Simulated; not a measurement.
# Cl2F3HOW: one molecule under many settings

How do the results and run time of Cl2F3HOW respond when the settings are drawn wide?

The runs use an electronic-structure code, Gaussian basis; the settings change from run to run.

### 1 The relaxed structure

The geometry comes from an earlier relaxation with PBE0-D4 in a triple-zeta def2 set; it is a stationary point, not always the lowest conformer. W takes a core potential in def2 sets; no spin-orbit term is included.

SMILES `[OH][W]([F])([F])([F])([Cl])[Cl]`, 8 atoms, charge 0, spin multiplicity 1.

Atoms are counted from 1 here; the program's logs count them from 0.

Bond lengths: O1–W2 1.832 Å, O1–H8 0.958 Å, W2–F3 1.848 Å, W2–F4 1.848 Å, W2–F5 1.846 Å, W2–Cl6 2.312 Å, W2–Cl7 2.279 Å. Angles: W2–O1–H8 145.7°, O1–W2–F3 92.6°, O1–W2–F4 92.6°, O1–W2–F5 172.6°, O1–W2–Cl6 87.4°, O1–W2–Cl7 94.5°, F3–W2–F4 174.5°, F3–W2–F5 87.6°, F3–W2–Cl6 91.1°, F3–W2–Cl7 88.8°, F4–W2–F5 87.6°, F4–W2–Cl6 91.1°, F4–W2–Cl7 88.8°, F5–W2–Cl6 85.2°, F5–W2–Cl7 92.8°, Cl6–W2–Cl7 178.0°.

As a file:

```xyz
8

O    -0.6044   -1.4002    0.1893
W     0.2137    0.2196   -0.0602
F     0.7372    0.3209    1.7088
F    -0.1807    0.2341   -1.8651
F     0.8274    1.9493   -0.2599
Cl   -1.8179    1.2051    0.4377
Cl    2.2470   -0.6802   -0.5604
H    -1.4224   -1.8484    0.4098
```

### 2 PBE-QIDH/x2c-TZVPPall

Options: high accuracy.

Input file in.yaml:

```yaml
crystal:
  periodic: [false, false, false]
  atoms:
    - {symbol: O, position_ang: [-0.604441, -1.400188, 0.189277]}
    - {symbol: W, position_ang: [0.213723, 0.219553, -0.060160]}
    - {symbol: F, position_ang: [0.737178, 0.320880, 1.708818]}
    - {symbol: F, position_ang: [-0.180679, 0.234058, -1.865088]}
    - {symbol: F, position_ang: [0.827422, 1.949281, -0.259867]}
    - {symbol: Cl, position_ang: [-1.817862, 1.205058, 0.437711]}
    - {symbol: Cl, position_ang: [2.247007, -0.680205, -0.560443]}
    - {symbol: H, position_ang: [-1.422367, -1.848446, 0.409751]}
basis:
  gaussian: {orbitals: x2c-TZVPPall}
hamiltonian: {xc: {name: PBE-QIDH}}
accuracy: high
```

On the command line:

```
dft run in.yaml --threads 4 --pin off --events-out ev --progress --plain --max-ram 11315MiB
```

Standard output:

```text
Functional definition: PBE-QIDH
  name "PBE-QIDH"
  cite "Brémond, Sancho-García, Pérez-Jiménez & Adamo, J. Chem. Phys. 141, 031101 (2014) doi:10.1063/1.4890314"
  cite "Perdew, Burke & Ernzerhof, Phys. Rev. Lett. 77, 3865 (1996) doi:10.1103/PhysRevLett.77.3865"
  parameter a = 3^(-1/3)
  parameter c = 1/3
  exchange = (1 - a)*pbe_x + a*exact_x
  correlation = (1 - c)*pbe_c + c*(mp2_os + mp2_ss)
5272 factors; integrals over basis functions are off by at most 3.8e-8 eV
mean field evaluation 1: about -474593.8774 eV, gradient 8.5e1 eV
mean field evaluation 2: about -474594.0817 eV, gradient 8.6e1 eV
mean field evaluation 4: about -474605.3131 eV, gradient 1.4e1 eV
mean field evaluation 8: about -474605.5850 eV, gradient 1.4e0 eV
mean field evaluation 16: about -474605.5889 eV, gradient 1.9e-3 eV
mean field -474605.58891972 eV, -17441.4336935771 hartree, gradient 9.1e-8 eV, S^2 0.000000; 0 other end points of the search recorded, 0 dependent functions left out
37 core orbitals not correlated: weight in the atoms' cores, before any rotation towards them, 1.000 or more for the frozen orbitals, at most 0.000 for the correlated occupied ones
reference -474605.58892176 eV, -17441.4336936522 hartree; 35, 35 occupied and 247, 247 virtual orbitals, 5272 factors
second order -63.15969222 eV of doubles, -0.00000000 eV of singles
Total energy: -474626.64215250 eV, -17442.2073856114 hartree
Relativity: scalar
```

Run time: 78 s. Hardware: 4 threads of Arm Neoverse V1, shared host; peak memory 3.6 GiB.

### 3 RPA/def2-mTZVP

This run has atoms shaken by 0.03 Å, density fitting with def2-universal-jkfit, the search for lower states set to full.

Input file in.yaml:

```yaml
crystal:
  periodic: [false, false, false]
  atoms:
    - {symbol: O, position_ang: [-0.629947, -1.388022, 0.207726]}
    - {symbol: W, position_ang: [0.226134, 0.238637, -0.019310]}
    - {symbol: F, position_ang: [0.764383, 0.363730, 1.708266]}
    - {symbol: F, position_ang: [-0.191042, 0.255341, -1.864313]}
    - {symbol: F, position_ang: [0.838824, 1.885426, -0.291560]}
    - {symbol: Cl, position_ang: [-1.842079, 1.220757, 0.398467]}
    - {symbol: Cl, position_ang: [2.189873, -0.700383, -0.601427]}
    - {symbol: H, position_ang: [-1.395452, -1.805192, 0.430076]}
basis:
  gaussian: {orbitals: def2-mTZVP, fitting: {mean_field: def2-universal-jkfit}}
hamiltonian: {xc: {name: HF}}
correlation: {method: rpa}
scf: {lower_state_search: full}
```

Launched as before.

Standard output:

```text
Functional definition: HF
  name "HF"
  cite "Fock, Z. Phys. 61, 126 (1930) doi:10.1007/BF01340294"
  parent pbe
  exchange = exact_x
  correlation = 0
809 factors; integrals over basis functions are off by at most 1.6e0 eV
mean field evaluation 1: about -36981.5887 eV, gradient 7.8e1 eV
mean field evaluation 2: about -36977.0332 eV, gradient 9.6e1 eV
mean field evaluation 4: about -36992.3455 eV, gradient 2.8e0 eV
mean field evaluation 8: about -36992.3644 eV, gradient 2.9e-4 eV
mean field evaluation 16: about -36992.0946 eV, gradient 6.9e0 eV
mean field evaluation 32: about -36992.3644 eV, gradient 1.9e-6 eV
mean field -36992.36443034 eV, -1359.4443184898 hartree, gradient 2.1e-6 eV, S^2 0.000000; 3 other end points of the search recorded, 0 dependent functions left out
14 core orbitals not correlated: weight in the atoms' cores, before any rotation towards them, 1.000 or more for the frozen orbitals, at most 0.000 for the correlated occupied ones
reference -36992.36443034 eV, -1359.4443184898 hartree; 28, 28 occupied and 122, 122 virtual orbitals, 809 factors
Total energy: -37033.24121700 eV, -1360.9465126923 hartree
```

It took 4.5 s on 4 threads of Arm Neoverse V1, shared host; peak memory 0.37 GiB.

### 4 B2PLYP/def2-mTZVPP

Set apart from the defaults: charge -1, multiplicity 2.

Input file in.yaml:

```yaml
crystal:
  periodic: [false, false, false]
  atoms:
    - {symbol: O, position_ang: [-0.604441, -1.400188, 0.189277]}
    - {symbol: W, position_ang: [0.213723, 0.219553, -0.060160]}
    - {symbol: F, position_ang: [0.737178, 0.320880, 1.708818]}
    - {symbol: F, position_ang: [-0.180679, 0.234058, -1.865088]}
    - {symbol: F, position_ang: [0.827422, 1.949281, -0.259867]}
    - {symbol: Cl, position_ang: [-1.817862, 1.205058, 0.437711]}
    - {symbol: Cl, position_ang: [2.247007, -0.680205, -0.560443]}
    - {symbol: H, position_ang: [-1.422367, -1.848446, 0.409751]}
basis:
  gaussian: {orbitals: def2-mTZVPP}
total_charge: -1
magnetization: {spin_polarized: true, initial_magnetization: 1}
hamiltonian: {xc: {name: B2PLYP}}
```

Same command.

Standard output:

```text
Functional definition: B2PLYP
  name "B2PLYP"
  cite "Grimme, J. Chem. Phys. 124, 034108 (2006) doi:10.1063/1.2148954"
  cite "Becke, Phys. Rev. A 38, 3098 (1988) doi:10.1103/PhysRevA.38.3098"
  cite "Lee, Yang & Parr, Phys. Rev. B 37, 785 (1988) doi:10.1103/PhysRevB.37.785"
  parameter a = 0.53
  parameter c = 0.27
  exchange = (1 - a)*b88_x + a*exact_x
  correlation = (1 - c)*lyp_c + c*(mp2_os + mp2_ss)
1783 factors; integrals over basis functions are off by at most 1.1e-3 eV
mean field evaluation 1: about -37059.2690 eV, gradient 4.4e1 eV
mean field evaluation 2: about -37059.2966 eV, gradient 4.4e1 eV
mean field evaluation 4: about -37066.3563 eV, gradient 5.3e0 eV
mean field evaluation 8: about -37066.4687 eV, gradient 7.7e-1 eV
mean field evaluation 16: about -37066.4720 eV, gradient 3.9e-3 eV
mean field evaluation 32: about -37066.6083 eV, gradient 6.1e-3 eV
mean field -37066.60831348 eV, -1362.1727308709 hartree, gradient 2.1e-6 eV, S^2 0.753561; 4 other end points of the search recorded, 0 dependent functions left out
14 core orbitals not correlated: weight in the atoms' cores, before any rotation towards them, 1.000 or more for the frozen orbitals, at most 0.000 for the correlated occupied ones
reference -37066.60847761 eV, -1362.1727369025 hartree; 29, 28 occupied and 148, 149 virtual orbitals, 1783 factors
second order -50.39535166 eV of doubles, -0.00000000 eV of singles
Total energy: -37080.21522256 eV, -1362.6727755564 hartree
```

It took 34 s on 4 threads of Arm Neoverse V1, shared host; peak memory 1 GiB.

⟨S²⟩ 0.754.

### 5 RPBE/x2c-TZVPPall

This run has charge +1, multiplicity 2, a grid of angular degree 47, D3(BJ) dispersion.

in.yaml: that of step 4 with these lines changed.

```diff
@@ -12,5 +12,6 @@
 basis:
-  gaussian: {orbitals: def2-mTZVPP}
-total_charge: -1
+  gaussian: {orbitals: x2c-TZVPPall, final_grid: {core_spheres: 20, valence_spheres: 16, degree: 47}}
+total_charge: 1
 magnetization: {spin_polarized: true, initial_magnetization: 1}
-hamiltonian: {xc: {name: B2PLYP}}
+hamiltonian: {xc: {name: RPBE}, dispersion: d3bj}
+output: {forces: true}
```

The command is unchanged.

Standard output:

```text
Functional definition: RPBE
  name "RPBE"
  cite "Hammer, Hansen & Nørskov, Phys. Rev. B 59, 7413 (1999) doi:10.1103/PhysRevB.59.7413"
  cite "Perdew, Burke & Ernzerhof, Phys. Rev. Lett. 77, 3865 (1996) doi:10.1103/PhysRevLett.77.3865"
  parameter kappa = 0.804
  parameter beta = 0.06672455060314922
  exchange = rpbe_x(kappa = kappa, mu = beta*pi^2/3)
  correlation = pbe_c(beta = beta)
2063 factors; their error is unknown
mean field evaluation 1: about -474681.4249 eV, gradient 9.0e1 eV
mean field evaluation 2: about -474351.5783 eV, gradient 3.0e2 eV
mean field evaluation 4: about -474679.2335 eV, gradient 7.5e1 eV
mean field evaluation 8: about -474704.4555 eV, gradient 1.5e1 eV
mean field evaluation 16: about -474705.2911 eV, gradient 5.2e-1 eV
mean field evaluation 32: about -474705.2820 eV, gradient 1.4e-3 eV
mean field evaluation 64: about -474705.2282 eV, gradient 3.2e0 eV
mean field evaluation 96: about -474705.2046 eV, gradient 9.1e-1 eV
mean field -474705.28198944 eV, -17445.0973463152 hartree, gradient 2.7e-6 eV, S^2 0.754356; 10 other end points of the search recorded, 0 dependent functions left out
the calculation of the forces begins
reference -474705.28206062 eV, -17445.0973489310 hartree; 72, 71 occupied and 247, 248 virtual orbitals, 2063 factors
Total energy: -474707.29396970 eV, -17445.1712852259 hartree
Relativity: scalar
Atom 0 at    -0.604441    -1.400188     0.189277 Å, force    -0.347755     0.254999     0.083478 eV/Å
Atom 1 at     0.213723     0.219553    -0.060160 Å, force     1.709377    -0.011243    -0.438250 eV/Å
Atom 2 at     0.737178     0.320880     1.708818 Å, force    -0.037386     0.019794     0.173283 eV/Å
Atom 3 at    -0.180679     0.234058    -1.865088 Å, force    -0.116677     0.012099    -0.134861 eV/Å
Atom 4 at     0.827422     1.949281    -0.259867 Å, force    -0.190342     0.446888     0.038147 eV/Å
Atom 5 at    -1.817862     1.205058     0.437711 Å, force    -0.845128     0.300523     0.209740 eV/Å
Atom 6 at     2.247007    -0.680205    -0.560443 Å, force     0.406652    -0.247418    -0.098470 eV/Å
Atom 7 at    -1.422367    -1.848446     0.409751 Å, force    -0.578741    -0.775642     0.166933 eV/Å
Dipole moment:    -0.512976    -0.570845     0.145462 e Å
```

Wall time 1.8 min (4 threads of Arm Neoverse V1, shared host); peak memory 1.9 GiB.

Largest force 1.765 eV/Å, ⟨S²⟩ 0.754.

### 6 B3LYP/def2-TZVPD

Options: multiplicity 3, density fitting with def2-universal-jkfit, D3(BJ) dispersion, relativity set to none, high accuracy.

in.yaml: that of step 5 with these lines changed.

```diff
@@ -12,6 +12,6 @@
 basis:
-  gaussian: {orbitals: x2c-TZVPPall, final_grid: {core_spheres: 20, valence_spheres: 16, degree: 47}}
-total_charge: 1
-magnetization: {spin_polarized: true, initial_magnetization: 1}
-hamiltonian: {xc: {name: RPBE}, dispersion: d3bj}
+  gaussian: {orbitals: def2-TZVPD, fitting: {mean_field: def2-universal-jkfit}}
+magnetization: {spin_polarized: true, initial_magnetization: 2}
+hamiltonian: {xc: {name: B3LYP}, dispersion: d3bj, pseudopotentials: {relativity: none}}
+accuracy: high
 output: {forces: true}
```

Same command.

Standard output:

```text
Functional definition: B3LYP
  name "B3LYP"
  cite "Stephens, Devlin, Chabalowski & Frisch, J. Phys. Chem. 98, 11623 (1994) doi:10.1021/j100096a001"
  cite "Becke, Phys. Rev. A 38, 3098 (1988) doi:10.1103/PhysRevA.38.3098"
  cite "Lee, Yang & Parr, Phys. Rev. B 37, 785 (1988) doi:10.1103/PhysRevB.37.785"
  cite "Vosko, Wilk & Nusair, Can. J. Phys. 58, 1200 (1980) doi:10.1139/p80-159"
  parameter a0 = 0.2
  parameter ax = 0.72
  parameter ac = 0.81
  exchange = (1 - a0 - ax)*slater_x + ax*b88_x + a0*exact_x
  correlation = (1 - ac)*vwn_rpa_c + ac*lyp_c
809 factors; integrals over basis functions are off by at most 1.6e0 eV
mean field evaluation 1: about -37082.4331 eV, gradient 6.4e1 eV
mean field evaluation 2: about -36967.9416 eV, gradient 1.8e2 eV
mean field evaluation 4: about -37092.2980 eV, gradient 2.6e1 eV
mean field evaluation 8: about -37095.8903 eV, gradient 1.6e0 eV
mean field evaluation 16: about -37095.9087 eV, gradient 1.5e-2 eV
mean field evaluation 32: about -37095.9087 eV, gradient 5.7e-5 eV
mean field evaluation 64: about -37095.8722 eV, gradient 1.9e-1 eV
mean field -37095.90874693 eV, -1363.2495019395 hartree, gradient 9.7e-8 eV, S^2 2.006588; 7 other end points of the search recorded, 0 dependent functions left out
the calculation of the forces begins
reference -37095.90879414 eV, -1363.2495036747 hartree; 43, 41 occupied and 261, 263 virtual orbitals, 809 factors
Total energy: -37096.38777465 eV, -1363.2671058836 hartree
Atom 0 at    -0.604441    -1.400188     0.189277 Å, force    -1.281933    -3.320065     0.409852 eV/Å
Atom 1 at     0.213723     0.219553    -0.060160 Å, force     0.642322     1.701652    -0.205713 eV/Å
Atom 2 at     0.737178     0.320880     1.708818 Å, force     0.043245    -0.017429     0.670243 eV/Å
Atom 3 at    -0.180679     0.234058    -1.865088 Å, force    -0.284751    -0.048578    -0.606984 eV/Å
Atom 4 at     0.827422     1.949281    -0.259867 Å, force     1.121550     2.296943    -0.343859 eV/Å
Atom 5 at    -1.817862     1.205058     0.437711 Å, force    -1.420930     0.356867     0.356237 eV/Å
Atom 6 at     2.247007    -0.680205    -0.560443 Å, force     1.449781    -0.852545    -0.351686 eV/Å
Atom 7 at    -1.422367    -1.848446     0.409751 Å, force    -0.269284    -0.116844     0.071910 eV/Å
Dipole moment:    -0.501831    -0.518293     0.141325 e Å
```

Wall time 2 min (4 threads of Arm Neoverse V1, shared host); peak memory 1.3 GiB.

Largest force 3.582 eV/Å, dipole 3.53 D, ⟨S²⟩ 2.007.

### 7 r2SCANh/def2-mTZVP

Options: atoms shaken by 0.15 Å, D3(BJ) with three-body dispersion.

Input file in.yaml:

```yaml
crystal:
  periodic: [false, false, false]
  atoms:
    - {symbol: O, position_ang: [-0.213754, -1.540276, -0.032891]}
    - {symbol: W, position_ang: [0.278340, 0.235468, 0.036596]}
    - {symbol: F, position_ang: [0.744571, 0.367485, 1.682502]}
    - {symbol: F, position_ang: [-0.241613, 0.445942, -1.915464]}
    - {symbol: F, position_ang: [0.655484, 1.963618, -0.622539]}
    - {symbol: Cl, position_ang: [-1.780927, 0.787397, 0.370939]}
    - {symbol: Cl, position_ang: [2.356171, -0.658619, -0.675103]}
    - {symbol: H, position_ang: [-1.648178, -1.876499, 0.237348]}
basis:
  gaussian: {orbitals: def2-mTZVP}
hamiltonian: {xc: {name: r2SCANh}, dispersion: d3bjatm}
output: {forces: true}
```

The command is unchanged.

Standard output:

```text
Functional definition: r2SCANh
  name "r2SCANh"
  cite "Bursch, Neugebauer, Ehlert & Grimme, J. Chem. Phys. 156, 134105 (2022) doi:10.1063/5.0086040"
  cite "Furness, Kaplan, Ning, Perdew & Sun, J. Phys. Chem. Lett. 11, 8208 (2020) doi:10.1021/acs.jpclett.0c02405"
  cite "Furness, Kaplan, Ning, Perdew & Sun, J. Phys. Chem. Lett. 11, 9248 (2020) doi:10.1021/acs.jpclett.0c03077"
  parent r2scan
  parameter a = 0.1
  parameter k0 = 0.174
  parameter k1 = 0.065
  parameter a1 = 4.9479
  exchange = (1 - a)*r2scan_x(k0 = k0, k1 = k1, a1 = a1) + a*exact_x
  correlation = r2scan_c
1425 factors; their error is unknown
mean field evaluation 1: about -37070.5793 eV, gradient 9.4e1 eV
mean field evaluation 2: about -36712.4139 eV, gradient 3.9e2 eV
mean field evaluation 4: about -37083.9110 eV, gradient 3.4e1 eV
mean field evaluation 8: about -37085.7073 eV, gradient 4.5e-1 eV
mean field evaluation 16: about -37085.7645 eV, gradient 2.4e-3 eV
mean field -37085.76448175 eV, -1362.8767070704 hartree, gradient 1.4e-5 eV, S^2 0.000000; 0 other end points of the search recorded, 0 dependent functions left out
the calculation of the forces begins
reference -37085.76449362 eV, -1362.8767075063 hartree; 42, 42 occupied and 122, 122 virtual orbitals, 1425 factors
Total energy: -37085.84508987 eV, -1362.8796693641 hartree
Atom 0 at    -0.213754    -1.540276    -0.032891 Å, force    -5.253648    -1.914255     1.187154 eV/Å
Atom 1 at     0.278340     0.235468     0.036596 Å, force     1.060486    -0.550229   -10.355767 eV/Å
Atom 2 at     0.744571     0.367485     1.682502 Å, force     1.744430     0.873638     5.544029 eV/Å
Atom 3 at    -0.241613     0.445942    -1.915464 Å, force     0.183641    -1.678190     1.217874 eV/Å
Atom 4 at     0.655484     1.963618    -0.622539 Å, force     0.861062     0.550447     1.928549 eV/Å
Atom 5 at    -1.780927     0.787397     0.370939 Å, force    -3.212952     1.057033     1.144504 eV/Å
Atom 6 at     2.356171    -0.658619    -0.675103 Å, force    -0.543522     0.461546     0.408850 eV/Å
Atom 7 at    -1.648178    -1.876499     0.237348 Å, force     5.160503     1.200011    -1.075193 eV/Å
Dipole moment:    -0.530386    -0.439199     0.789235 e Å
```

It took 8 s on 4 threads of Arm Neoverse V1, shared host; peak memory 0.58 GiB.

Largest force 10.424 eV/Å, dipole 5.03 D.

### 8 RPA/def2-SVP

This run has the search for lower states set to full.

Input file in.yaml:

```yaml
crystal:
  periodic: [false, false, false]
  atoms:
    - {symbol: O, position_ang: [-0.604441, -1.400188, 0.189277]}
    - {symbol: W, position_ang: [0.213723, 0.219553, -0.060160]}
    - {symbol: F, position_ang: [0.737178, 0.320880, 1.708818]}
    - {symbol: F, position_ang: [-0.180679, 0.234058, -1.865088]}
    - {symbol: F, position_ang: [0.827422, 1.949281, -0.259867]}
    - {symbol: Cl, position_ang: [-1.817862, 1.205058, 0.437711]}
    - {symbol: Cl, position_ang: [2.247007, -0.680205, -0.560443]}
    - {symbol: H, position_ang: [-1.422367, -1.848446, 0.409751]}
basis:
  gaussian: {orbitals: def2-SVP}
hamiltonian: {xc: {name: HF}}
correlation: {method: rpa}
scf: {lower_state_search: full}
```

Same command.

Standard output:

```text
Functional definition: HF
  name "HF"
  cite "Fock, Z. Phys. 61, 126 (1930) doi:10.1007/BF01340294"
  parent pbe
  exchange = exact_x
  correlation = 0
1196 factors; integrals over basis functions are off by at most 7.1e-4 eV
mean field evaluation 1: about -36961.7735 eV, gradient 7.4e1 eV
mean field evaluation 2: about -36962.0145 eV, gradient 7.5e1 eV
mean field evaluation 4: about -36972.6225 eV, gradient 5.9e0 eV
mean field evaluation 8: about -36972.7399 eV, gradient 8.3e-1 eV
mean field evaluation 16: about -36972.7431 eV, gradient 2.2e-6 eV
mean field evaluation 32: about -36972.2993 eV, gradient 1.4e0 eV
mean field evaluation 64: about -36972.2213 eV, gradient 3.5e0 eV
mean field -36972.74305431 eV, -1358.7232462205 hartree, gradient 2.2e-6 eV, S^2 0.000000; 4 other end points of the search recorded, 0 dependent functions left out
14 core orbitals not correlated: weight in the atoms' cores, before any rotation towards them, 1.000 or more for the frozen orbitals, at most 0.000 for the correlated occupied ones
reference -36972.74305431 eV, -1358.7232462205 hartree; 28, 28 occupied and 87, 87 virtual orbitals, 1196 factors
Total energy: -37012.24773465 eV, -1360.1750164458 hartree
```

Run time: 3.7 s. Hardware: 4 threads of Arm Neoverse V1, shared host; peak memory 0.3 GiB.

### 9 The runs in one table

```csv
level,charge,multiplicity,geometry,functions,energy (eV),time
PBE-QIDH/x2c-TZVPPall,0,1,relaxed,319,-474626.642,78 s
RPA/def2-mTZVP,0,1,shaken,164,-37033.241,4.5 s
B2PLYP/def2-mTZVPP,-1,2,relaxed,191,-37080.215,34 s
RPBE/x2c-TZVPPall,1,2,relaxed,319,-474707.294,1.8 min
B3LYP/def2-TZVPD,0,3,relaxed,304,-37096.388,2 min
r2SCANh/def2-mTZVP,0,1,shaken,164,-37085.845,8 s
RPA/def2-SVP,0,1,relaxed,129,-37012.248,3.7 s
```

### 10 Summary of results

| quantity | value |
| --- | --- |
| runs | 7 |
| quickest | RPA/def2-SVP, 3.7 s |
| slowest | B3LYP/def2-TZVPD, 2 min |
| spread of total energies, same state and geometry | 437614.4 eV |

What this shows: B3LYP/def2-TZVPD took 33 times as long as RPA/def2-SVP. The jobs differ in tasks and options as well as level. The totals spread over 437614 eV; they can't be compared across methods or bases. Some of these runs are scalar-relativistic and others not, which shifts the totals of all-electron atoms past neon by several eV an atom and more; core potentials, where a basis has them, take the core out of the total altogether.
